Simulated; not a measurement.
**AlGaH+ (triplet): wave-function methods side by side, cc-pVDZ**

How much of the correlation energy of AlGaH+ (triplet) does each wave-function method recover here?

The runs use an electronic-structure code, Gaussian basis; cc-pVDZ, core rule «outside noble gas», up to 19 orbitals frozen.

The runs, in order: UHF; CCSD(T) on ROHF; CCSD(T) on UHF; BCCD(T) on ROHF; CISD as a restricted active space (open shells left free, so some higher excitations enter); CCSDT(Q) on ROHF; CCSDT(Q) on UHF; CASSCF and MRCISD+Q, 6 electrons in 9 orbitals; CASSCF and NEVPT2, 6 electrons in 9 orbitals; Full CI.

27 further runs of the same task are left out: 3 for a known fault of the program, 11 that didn't finish, 13 set aside as unsound or not needed. Runs told in other sessions of the task aren't counted.

### Step 1. What is computed

The geometry is a PBE0/def2-TZVP stationary point (not a proven minimum) of the parent state, kept for this charge and spin. No spin-orbit coupling is included. The filled d shell of Ga may be among the frozen orbitals whatever the setting's name suggests.

3 atoms, charge 1, spin multiplicity 3.

Atoms are counted from 1 here; the program's logs count them from 0.

Bond lengths: Al1–Ga2 2.308 Å, Ga2–H3 1.559 Å. Angles: Al1–Ga2–H3 180.0°.

In the tables R marks a restricted open-shell determinant and U an unrestricted one; 'valence' is the active space of 6 electrons in 9 orbitals; energies count from the table's Hartree-Fock row.

### Step 2. UHF

Contents of in.yaml:

```yaml
crystal:
  periodic: [false, false, false]
  atoms:
    - {symbol: Al, position_ang: [0.000000, 0.000000, 2.058500]}
    - {symbol: Ga, position_ang: [0.000000, 0.000000, -0.249900]}
    - {symbol: H, position_ang: [0.000000, 0.000000, -1.808600]}
basis:
  gaussian: {orbitals: cc-pVDZ}
total_charge: 1
magnetization: {spin_polarized: true, initial_magnetization: 2}
hamiltonian: {xc: hf}
output: {orbitals: {seedname: orbitals}}
```

The run is started by

```
> dft run in.yaml --threads 1 --pin off --events-out ev --progress --plain --max-ram 2393MiB
```

The log of the run:

```text
Functional definition: HF
  name "HF"
  cite "Fock, Z. Phys. 61, 126 (1930) doi:10.1007/BF01340294"
  parent pbe
  exchange = exact_x
  correlation = 0
548 factors; integrals over basis functions are off by at most 1.0e-3 eV
mean field evaluation 1: about -58922.9141 eV, gradient 6.6e0 eV
mean field evaluation 2: about -58922.9176 eV, gradient 6.6e0 eV
mean field evaluation 4: about -58923.8388 eV, gradient 1.3e0 eV
mean field evaluation 8: about -58923.9366 eV, gradient 2.3e-1 eV
mean field evaluation 16: about -58923.9049 eV, gradient 6.8e-1 eV
mean field -58923.94155905 eV, -2165.4149122131 hartree, gradient 2.0e-5 eV, S^2 2.012187; 0 other end points of the search recorded, 0 dependent functions left out
reference -58923.94155905 eV, -2165.4149122131 hartree; 23, 21 occupied and 27, 29 virtual orbitals, 548 factors
Total energy: -58923.94155905 eV, -2165.4149122131 hartree
```

Wall time 0.81 s (1 thread of Arm Neoverse V1, shared host).

From the report: ⟨S²⟩ of the determinant 2.012 (pure triplet: 2.00).

### Step 3. CCSD(T) on ROHF

Changes to in.yaml since step 2:

```diff
@@ -9,4 +9,3 @@
 total_charge: 1
-magnetization: {spin_polarized: true, initial_magnetization: 2}
-hamiltonian: {xc: hf}
-output: {orbitals: {seedname: orbitals}}
+magnetization: {spin_polarized: false, initial_magnetization: 2}
+correlation: {method: ccsd_t, electrons: outside_noble_gas}
```

Launched as before.

The log of the run:

```text
Functional definition: HF
  name "HF"
  cite "Fock, Z. Phys. 61, 126 (1930) doi:10.1007/BF01340294"
  parent pbe
  exchange = exact_x
  correlation = 0
548 factors; integrals over basis functions are off by at most 1.0e-3 eV
mean field evaluation 1: about -58922.9491 eV, gradient 6.4e0 eV
mean field evaluation 2: about -58922.9523 eV, gradient 6.4e0 eV
mean field evaluation 4: about -58923.7463 eV, gradient 1.6e0 eV
mean field evaluation 8: about -58923.8724 eV, gradient 2.1e-1 eV
mean field evaluation 16: about -58923.5643 eV, gradient 3.1e0 eV
mean field evaluation 32: about -58923.8766 eV, gradient 2.8e-3 eV
mean field evaluation 64: about -58920.4989 eV, gradient 1.2e-2 eV
mean field evaluation 96: about -58921.6103 eV, gradient 9.9e-2 eV
mean field evaluation 128: about -58921.6106 eV, gradient 4.1e-4 eV
mean field -58923.87519308 eV, -2165.4124733088 hartree, gradient 2.9e-6 eV, S^2 2.000000; 4 other end points of the search recorded, 0 dependent functions left out
determinant -58923.87519308 eV, -2165.4124733088 hartree, with singles and doubles -58926.36122550 eV, -2165.5038333151 hartree
determinant -58921.61064334 eV, -2165.3292526404 hartree, with singles and doubles -58924.52110784 eV, -2165.4362102382 hartree
determinant -58920.49892600 eV, -2165.2883977820 hartree, with singles and doubles -58923.26901184 eV, -2165.3901965590 hartree
19 core orbitals not correlated: weight in the atoms' cores, before any rotation towards them, 0.998 or more for the frozen orbitals, at most 0.001 for the correlated occupied ones
reference -58923.87519308 eV, -2165.4124733088 hartree; 4, 2 occupied and 27, 29 virtual orbitals, 548 factors
second order -1.78959973 eV of doubles, -0.03429768 eV of singles
cycle   1  -2.48586941 eV  change    1.6e-4 eV  update   8.6e-4
cycle   2  -2.48577727 eV  change    9.2e-5 eV  update   5.3e-4
cycle   3  -2.48572291 eV  change    5.4e-5 eV  update   2.2e-4
cycle   4  -2.48571321 eV  change    9.7e-6 eV  update   1.0e-4
cycle   5  -2.48580233 eV  change   -8.9e-5 eV  update   4.0e-5
cycle   6  -2.48584956 eV  change   -4.7e-5 eV  update   1.4e-5
cycle   7  -2.48586309 eV  change   -1.4e-5 eV  update   5.7e-6
cycle   8  -2.48586281 eV  change    2.8e-7 eV  update   2.6e-6
perturbative correction -0.07600013 eV, -0.0027929534 hartree
Total energy: -58926.43705602 eV, -2165.5066200353 hartree
```

It took 2.7 s on 1 thread of Arm Neoverse V1, shared host.

From the report: correlation -2.5619 eV; T1 0.038; largest double amplitude 0.08.

### Step 4. CCSD(T) on UHF

Changes to in.yaml since step 3:

```diff
@@ -9,3 +9,3 @@
 total_charge: 1
-magnetization: {spin_polarized: false, initial_magnetization: 2}
+magnetization: {spin_polarized: true, initial_magnetization: 2}
 correlation: {method: ccsd_t, electrons: outside_noble_gas}
```

Launched as before.

The log of the run:

```text
Functional definition: HF
  name "HF"
  cite "Fock, Z. Phys. 61, 126 (1930) doi:10.1007/BF01340294"
  parent pbe
  exchange = exact_x
  correlation = 0
548 factors; integrals over basis functions are off by at most 1.0e-3 eV
mean field evaluation 1: about -58922.9141 eV, gradient 6.6e0 eV
mean field evaluation 2: about -58922.9176 eV, gradient 6.6e0 eV
mean field evaluation 4: about -58923.8388 eV, gradient 1.3e0 eV
mean field evaluation 8: about -58923.9366 eV, gradient 2.3e-1 eV
mean field evaluation 16: about -58923.6599 eV, gradient 2.8e0 eV
mean field evaluation 32: about -58923.8658 eV, gradient 2.0e0 eV
mean field evaluation 64: about -58920.5829 eV, gradient 1.7e0 eV
mean field evaluation 96: about -58923.9407 eV, gradient 9.3e-2 eV
mean field evaluation 128: about -58920.5766 eV, gradient 3.8e-1 eV
mean field -58923.94155905 eV, -2165.4149122131 hartree, gradient 2.5e-6 eV, S^2 2.012187; 4 other end points of the search recorded, 0 dependent functions left out
determinant -58923.94155905 eV, -2165.4149122131 hartree, with singles and doubles -58926.36740251 eV, -2165.5040603158 hartree
determinant -58921.79753496 eV, -2165.3361207809 hartree, with singles and doubles -58924.49888514 eV, -2165.4353935691 hartree
determinant -58920.57513995 eV, -2165.2911985927 hartree, with singles and doubles -58923.27674152 eV, -2165.3904806194 hartree
19 core orbitals not correlated: weight in the atoms' cores, before any rotation towards them, 0.998 or more for the frozen orbitals, at most 0.001 for the correlated occupied ones
reference -58923.94155905 eV, -2165.4149122131 hartree; 4, 2 occupied and 27, 29 virtual orbitals, 548 factors
second order -1.77018589 eV of doubles, -0.00000000 eV of singles
cycle   1  -2.42567048 eV  change    1.7e-4 eV  update   9.1e-4
cycle   2  -2.42560338 eV  change    6.7e-5 eV  update   5.7e-4
cycle   3  -2.42557564 eV  change    2.8e-5 eV  update   2.5e-4
cycle   4  -2.42559466 eV  change   -1.9e-5 eV  update   1.2e-4
cycle   5  -2.42569622 eV  change   -1.0e-4 eV  update   4.2e-5
cycle   6  -2.42574130 eV  change   -4.5e-5 eV  update   1.2e-5
cycle   7  -2.42575292 eV  change   -1.2e-5 eV  update   4.2e-6
cycle   8  -2.42575260 eV  change    3.2e-7 eV  update   1.9e-6
perturbative correction -0.07335023 eV, -0.0026955713 hartree
Total energy: -58926.44066188 eV, -2165.5067525481 hartree
```

It took 3 s on 1 thread of Arm Neoverse V1, shared host.

From the report: ⟨S²⟩ of the determinant 2.012 (pure triplet: 2.00); correlation -2.4991 eV; T1 0.027; largest double amplitude 0.08.

### Step 5. BCCD(T) on ROHF

Changes to in.yaml since step 4:

```diff
@@ -9,3 +9,3 @@
 total_charge: 1
-magnetization: {spin_polarized: true, initial_magnetization: 2}
-correlation: {method: ccsd_t, electrons: outside_noble_gas}
+magnetization: {spin_polarized: false, initial_magnetization: 2}
+correlation: {method: bccd_t, electrons: outside_noble_gas}
```

The command is unchanged.

The log of the run:

```text
Functional definition: HF
  name "HF"
  cite "Fock, Z. Phys. 61, 126 (1930) doi:10.1007/BF01340294"
  parent pbe
  exchange = exact_x
  correlation = 0
548 factors; integrals over basis functions are off by at most 1.0e-3 eV
mean field evaluation 1: about -58922.9491 eV, gradient 6.4e0 eV
mean field evaluation 2: about -58922.9523 eV, gradient 6.4e0 eV
mean field evaluation 4: about -58923.7463 eV, gradient 1.6e0 eV
mean field evaluation 8: about -58923.8724 eV, gradient 2.1e-1 eV
mean field evaluation 16: about -58923.5643 eV, gradient 3.1e0 eV
mean field evaluation 32: about -58923.8766 eV, gradient 2.8e-3 eV
mean field evaluation 64: about -58920.4989 eV, gradient 1.2e-2 eV
mean field evaluation 96: about -58921.6103 eV, gradient 9.9e-2 eV
mean field evaluation 128: about -58921.6106 eV, gradient 4.1e-4 eV
mean field -58923.87519308 eV, -2165.4124733088 hartree, gradient 2.9e-6 eV, S^2 2.000000; 4 other end points of the search recorded, 0 dependent functions left out
determinant -58923.87519308 eV, -2165.4124733088 hartree, with singles and doubles -58926.36122550 eV, -2165.5038333151 hartree
determinant -58921.61064334 eV, -2165.3292526404 hartree, with singles and doubles -58924.52110784 eV, -2165.4362102382 hartree
determinant -58920.49892600 eV, -2165.2883977820 hartree, with singles and doubles -58923.26901184 eV, -2165.3901965590 hartree
19 core orbitals not correlated: weight in the atoms' cores, before any rotation towards them, 0.998 or more for the frozen orbitals, at most 0.001 for the correlated occupied ones
reference -58923.87519308 eV, -2165.4124733088 hartree; 4, 2 occupied and 27, 29 virtual orbitals, 548 factors
second order -1.78959973 eV of doubles, -0.03429768 eV of singles
cycle   1  -2.49182412 eV  change   -5.8e-3 eV  update   7.7e-3
cycle   2  -2.48724714 eV  change    4.6e-3 eV  update   4.0e-3
cycle   3  -2.48613991 eV  change    1.1e-3 eV  update   2.3e-3
cycle   4  -2.48726430 eV  change   -1.1e-3 eV  update   1.1e-3
cycle   5  -2.48762786 eV  change   -3.6e-4 eV  update   3.8e-4
cycle   6  -2.48772017 eV  change   -9.2e-5 eV  update   1.5e-4
cycle   7  -2.48776521 eV  change   -4.5e-5 eV  update   6.2e-5
cycle   8  -2.48776677 eV  change   -1.6e-6 eV  update   2.0e-5
cycle   9  -2.48776335 eV  change    3.4e-6 eV  update   6.7e-6
cycle  10  -2.48776131 eV  change    2.0e-6 eV  update   2.5e-6
perturbative correction -0.07566067 eV, -0.0027804783 hartree
Total energy: -58926.43861507 eV, -2165.5066773290 hartree
```

Wall time 2.9 s (1 thread of Arm Neoverse V1, shared host).

From the report: correlation -2.5634 eV; largest double amplitude 0.08.

### Step 6. CISD as a restricted active space (open shells left free, so some higher excitations enter)

Changes to in.yaml since step 5:

```diff
@@ -10,2 +10,2 @@
 magnetization: {spin_polarized: false, initial_magnetization: 2}
-correlation: {method: bccd_t, electrons: outside_noble_gas}
+correlation: {active_space: {ras: {orbitals: [2, 2, 27], electrons: 6, max_holes: 2, max_particles: 2}, fixed_orbitals: true}}
```

Same command.

The log of the run:

```text
Functional definition: HF
  name "HF"
  cite "Fock, Z. Phys. 61, 126 (1930) doi:10.1007/BF01340294"
  parent pbe
  exchange = exact_x
  correlation = 0
548 factors; integrals over basis functions are off by at most 1.0e-3 eV
mean field evaluation 1: about -58922.9491 eV, gradient 6.4e0 eV
mean field evaluation 2: about -58922.9523 eV, gradient 6.4e0 eV
mean field evaluation 4: about -58923.7463 eV, gradient 1.6e0 eV
mean field evaluation 8: about -58923.8724 eV, gradient 2.1e-1 eV
mean field evaluation 16: about -58923.8745 eV, gradient 4.2e-1 eV
mean field -58923.87519308 eV, -2165.4124733088 hartree, gradient 2.9e-6 eV, S^2 2.000000; 2 other end points of the search recorded, 0 dependent functions left out
reference -58923.87519308 eV, -2165.4124733088 hartree; 23, 21 occupied and 27, 29 virtual orbitals, 548 factors
state -58926.28478135 eV, -2165.5010240443 hartree
Total energy: -58926.28478135 eV, -2165.5010240443 hartree
```

Run time: 1.5 s. Hardware: 1 thread of Arm Neoverse V1, shared host.

From the report: 8,248 determinants.

### Step 7. CCSDT(Q) on ROHF

Changes to in.yaml since step 6:

```diff
@@ -10,2 +10,2 @@
 magnetization: {spin_polarized: false, initial_magnetization: 2}
-correlation: {active_space: {ras: {orbitals: [2, 2, 27], electrons: 6, max_holes: 2, max_particles: 2}, fixed_orbitals: true}}
+correlation: {method: ccsdt_q, electrons: outside_noble_gas}
```

Launched as before.

The log of the run:

```text
Functional definition: HF
  name "HF"
  cite "Fock, Z. Phys. 61, 126 (1930) doi:10.1007/BF01340294"
  parent pbe
  exchange = exact_x
  correlation = 0
942 factors; integrals over basis functions are off by at most 1.6e-7 eV
mean field evaluation 1: about -58922.9475 eV, gradient 6.4e0 eV
mean field evaluation 2: about -58922.9522 eV, gradient 6.4e0 eV
mean field evaluation 4: about -58923.7465 eV, gradient 1.6e0 eV
mean field evaluation 8: about -58923.8725 eV, gradient 2.1e-1 eV
mean field evaluation 16: about -58923.5621 eV, gradient 3.1e0 eV
mean field evaluation 32: about -58923.8766 eV, gradient 2.8e-3 eV
mean field evaluation 64: about -58920.4990 eV, gradient 1.1e-2 eV
mean field evaluation 96: about -58921.6104 eV, gradient 1.0e-1 eV
mean field evaluation 128: about -58921.6027 eV, gradient 3.4e-2 eV
mean field -58923.87525497 eV, -2165.4124755830 hartree, gradient 3.0e-6 eV, S^2 2.000000; 4 other end points of the search recorded, 0 dependent functions left out
determinant -58923.87525497 eV, -2165.4124755830 hartree, with singles and doubles -58926.36129237 eV, -2165.5038357723 hartree
determinant -58921.61072766 eV, -2165.3292557394 hartree, with singles and doubles -58924.52119313 eV, -2165.4362133727 hartree
determinant -58920.49897770 eV, -2165.2883996817 hartree, with singles and doubles -58923.26907554 eV, -2165.3901989000 hartree
19 core orbitals not correlated: weight in the atoms' cores, before any rotation towards them, 0.998 or more for the frozen orbitals, at most 0.001 for the correlated occupied ones
reference -58923.87525497 eV, -2165.4124755830 hartree; 4, 2 occupied and 27, 29 virtual orbitals, 942 factors
second order -1.78961563 eV of doubles, -0.03429756 eV of singles
cycle   1  -2.24874291 eV  change   -4.2e-1 eV  update   7.2e-2
cycle   2  -2.53160608 eV  change   -2.8e-1 eV  update   3.9e-2
cycle   3  -2.56773291 eV  change   -3.6e-2 eV  update   1.9e-2
cycle   4  -2.58901097 eV  change   -2.1e-2 eV  update   1.1e-2
cycle   5  -2.59183152 eV  change   -2.8e-3 eV  update   4.9e-3
cycle   6  -2.59060292 eV  change    1.2e-3 eV  update   2.2e-3
cycle   7  -2.59124202 eV  change   -6.4e-4 eV  update   8.2e-4
cycle   8  -2.59188155 eV  change   -6.4e-4 eV  update   3.4e-4
cycle   9  -2.59185327 eV  change    2.8e-5 eV  update   1.6e-4
cycle  10  -2.59176207 eV  change    9.1e-5 eV  update   7.1e-5
cycle  11  -2.59177466 eV  change   -1.3e-5 eV  update   3.3e-5
cycle  12  -2.59179744 eV  change   -2.3e-5 eV  update   1.6e-5
cycle  13  -2.59181353 eV  change   -1.6e-5 eV  update   5.7e-6
cycle  14  -2.59181454 eV  change   -1.0e-6 eV  update   2.5e-6
cycle  15  -2.59181280 eV  change    1.7e-6 eV  update   1.1e-6
cycle  16  -2.59181218 eV  change    6.2e-7 eV  update   4.7e-7
cycle  17  -2.59181191 eV  change    2.7e-7 eV  update   2.2e-7
perturbative correction -0.00332090 eV, -0.0001220408 hartree
Total energy: -58926.47038778 eV, -2165.5078449547 hartree
```

It took 7.5 s on 1 thread of Arm Neoverse V1, shared host.

From the report: correlation -2.5951 eV; T1 0.042; largest double amplitude 0.09.

### Step 8. CCSDT(Q) on UHF

Changes to in.yaml since step 7:

```diff
@@ -9,3 +9,3 @@
 total_charge: 1
-magnetization: {spin_polarized: false, initial_magnetization: 2}
+magnetization: {spin_polarized: true, initial_magnetization: 2}
 correlation: {method: ccsdt_q, electrons: outside_noble_gas}
```

Launched as before.

The log of the run:

```text
Functional definition: HF
  name "HF"
  cite "Fock, Z. Phys. 61, 126 (1930) doi:10.1007/BF01340294"
  parent pbe
  exchange = exact_x
  correlation = 0
942 factors; integrals over basis functions are off by at most 1.6e-7 eV
mean field evaluation 1: about -58922.9125 eV, gradient 6.6e0 eV
mean field evaluation 2: about -58922.9175 eV, gradient 6.6e0 eV
mean field evaluation 4: about -58923.8388 eV, gradient 1.3e0 eV
mean field evaluation 8: about -58923.9367 eV, gradient 2.3e-1 eV
mean field evaluation 16: about -58923.6578 eV, gradient 2.8e0 eV
mean field evaluation 32: about -58923.8660 eV, gradient 2.0e0 eV
mean field evaluation 64: about -58920.5828 eV, gradient 1.7e0 eV
mean field evaluation 96: about -58923.9408 eV, gradient 9.3e-2 eV
mean field evaluation 128: about -58920.5775 eV, gradient 2.9e-1 eV
mean field -58923.94162074 eV, -2165.4149144800 hartree, gradient 2.9e-6 eV, S^2 2.012187; 4 other end points of the search recorded, 0 dependent functions left out
determinant -58923.94162074 eV, -2165.4149144800 hartree, with singles and doubles -58926.36746986 eV, -2165.5040627910 hartree
determinant -58921.79762002 eV, -2165.3361239067 hartree, with singles and doubles -58924.49897001 eV, -2165.4353966880 hartree
determinant -58920.57519245 eV, -2165.2912005223 hartree, with singles and doubles -58923.27680430 eV, -2165.3904829265 hartree
19 core orbitals not correlated: weight in the atoms' cores, before any rotation towards them, 0.998 or more for the frozen orbitals, at most 0.001 for the correlated occupied ones
reference -58923.94162074 eV, -2165.4149144800 hartree; 4, 2 occupied and 27, 29 virtual orbitals, 942 factors
second order -1.77020217 eV of doubles, -0.00000000 eV of singles
cycle   1  -2.19543792 eV  change   -4.3e-1 eV  update   7.1e-2
cycle   2  -2.47726637 eV  change   -2.8e-1 eV  update   3.7e-2
cycle   3  -2.50866356 eV  change   -3.1e-2 eV  update   1.6e-2
cycle   4  -2.52483930 eV  change   -1.6e-2 eV  update   9.5e-3
cycle   5  -2.52835737 eV  change   -3.5e-3 eV  update   4.8e-3
cycle   6  -2.52767618 eV  change    6.8e-4 eV  update   2.1e-3
cycle   7  -2.52824313 eV  change   -5.7e-4 eV  update   7.9e-4
cycle   8  -2.52878796 eV  change   -5.4e-4 eV  update   3.0e-4
cycle   9  -2.52873963 eV  change    4.8e-5 eV  update   1.3e-4
cycle  10  -2.52864570 eV  change    9.4e-5 eV  update   5.6e-5
cycle  11  -2.52864543 eV  change    2.7e-7 eV  update   2.7e-5
cycle  12  -2.52866103 eV  change   -1.6e-5 eV  update   1.4e-5
cycle  13  -2.52867535 eV  change   -1.4e-5 eV  update   5.0e-6
cycle  14  -2.52867673 eV  change   -1.4e-6 eV  update   2.1e-6
cycle  15  -2.52867534 eV  change    1.4e-6 eV  update   9.8e-7
cycle  16  -2.52867484 eV  change    5.0e-7 eV  update   4.3e-7
perturbative correction -0.00317179 eV, -0.0001165610 hartree
Total energy: -58926.47346736 eV, -2165.5079581274 hartree
```

Wall time 7.5 s (1 thread of Arm Neoverse V1, shared host).

From the report: ⟨S²⟩ of the determinant 2.012 (pure triplet: 2.00); correlation -2.5318 eV; T1 0.031; largest double amplitude 0.09.

### Step 9. CASSCF and MRCISD+Q, 6 electrons in 9 orbitals

Changes to in.yaml since step 8:

```diff
@@ -9,3 +9,3 @@
 total_charge: 1
-magnetization: {spin_polarized: true, initial_magnetization: 2}
-correlation: {method: ccsdt_q, electrons: outside_noble_gas}
+magnetization: {spin_polarized: false, initial_magnetization: 2}
+correlation: {method: fic_mrcisd_q, electrons: outside_noble_gas, active_space: {window: {electrons: 6, orbitals: 9}, shells: [{species: Al, l: s, shell: 3}, {species: Al, l: p, shell: 3}, {species: Ga, l: s, shell: 4}, {species: Ga, l: p, shell: 4}, {species: H, l: s, shell: 1}]}}
```

Same command.

The log of the run:

```text
Functional definition: HF
  name "HF"
  cite "Fock, Z. Phys. 61, 126 (1930) doi:10.1007/BF01340294"
  parent pbe
  exchange = exact_x
  correlation = 0
942 factors; integrals over basis functions are off by at most 1.6e-7 eV
mean field evaluation 1: about -58922.9475 eV, gradient 6.4e0 eV
mean field evaluation 2: about -58922.9522 eV, gradient 6.4e0 eV
mean field evaluation 4: about -58923.7465 eV, gradient 1.6e0 eV
mean field evaluation 8: about -58923.8725 eV, gradient 2.1e-1 eV
mean field evaluation 16: about -58923.8746 eV, gradient 4.2e-1 eV
mean field -58923.87525497 eV, -2165.4124755830 hartree, gradient 3.0e-6 eV, S^2 2.000000; 2 other end points of the search recorded, 0 dependent functions left out
reference -58923.87525497 eV, -2165.4124755830 hartree; 23, 21 occupied and 27, 29 virtual orbitals, 942 factors
state -58925.27768497 eV, -2165.4640139350 hartree
contracted CI cycle   1: correlation 0.00000000 eV, 0.0000000000 hartree, residual 6.76e0 eV
contracted CI cycle   2: correlation -1.09985514 eV, -0.0404189308 hartree, residual 1.49e0 eV
contracted CI cycle   3: correlation -1.15205866 eV, -0.0423373750 hartree, residual 3.37e-1 eV
contracted CI cycle   4: correlation -1.15433556 eV, -0.0424210495 hartree, residual 8.00e-2 eV
contracted CI cycle   5: correlation -1.15445344 eV, -0.0424253814 hartree, residual 2.04e-2 eV
contracted CI cycle   6: correlation -1.15446133 eV, -0.0424256713 hartree, residual 5.05e-3 eV
contracted CI cycle   7: correlation -1.15446181 eV, -0.0424256892 hartree, residual 1.16e-3 eV
state -58925.27768497 eV, -2165.4640139350 hartree; corrected -58926.47428515 eV, -2165.5079881806 hartree
Total energy: -58926.47428515 eV, -2165.5079881806 hartree
Checks for a lower state left out: starts, orbital_swaps
```

Run time: 7.5 s. Hardware: 1 thread of Arm Neoverse V1, shared host; peak memory 0.34 GiB.

From the report: 1,760 determinants; active occupations 1.97, 1.93, 1.00, 0.99, 0.04, 0.03, 0.03, 0.01, 0.01.

[end of part 1 of 2]
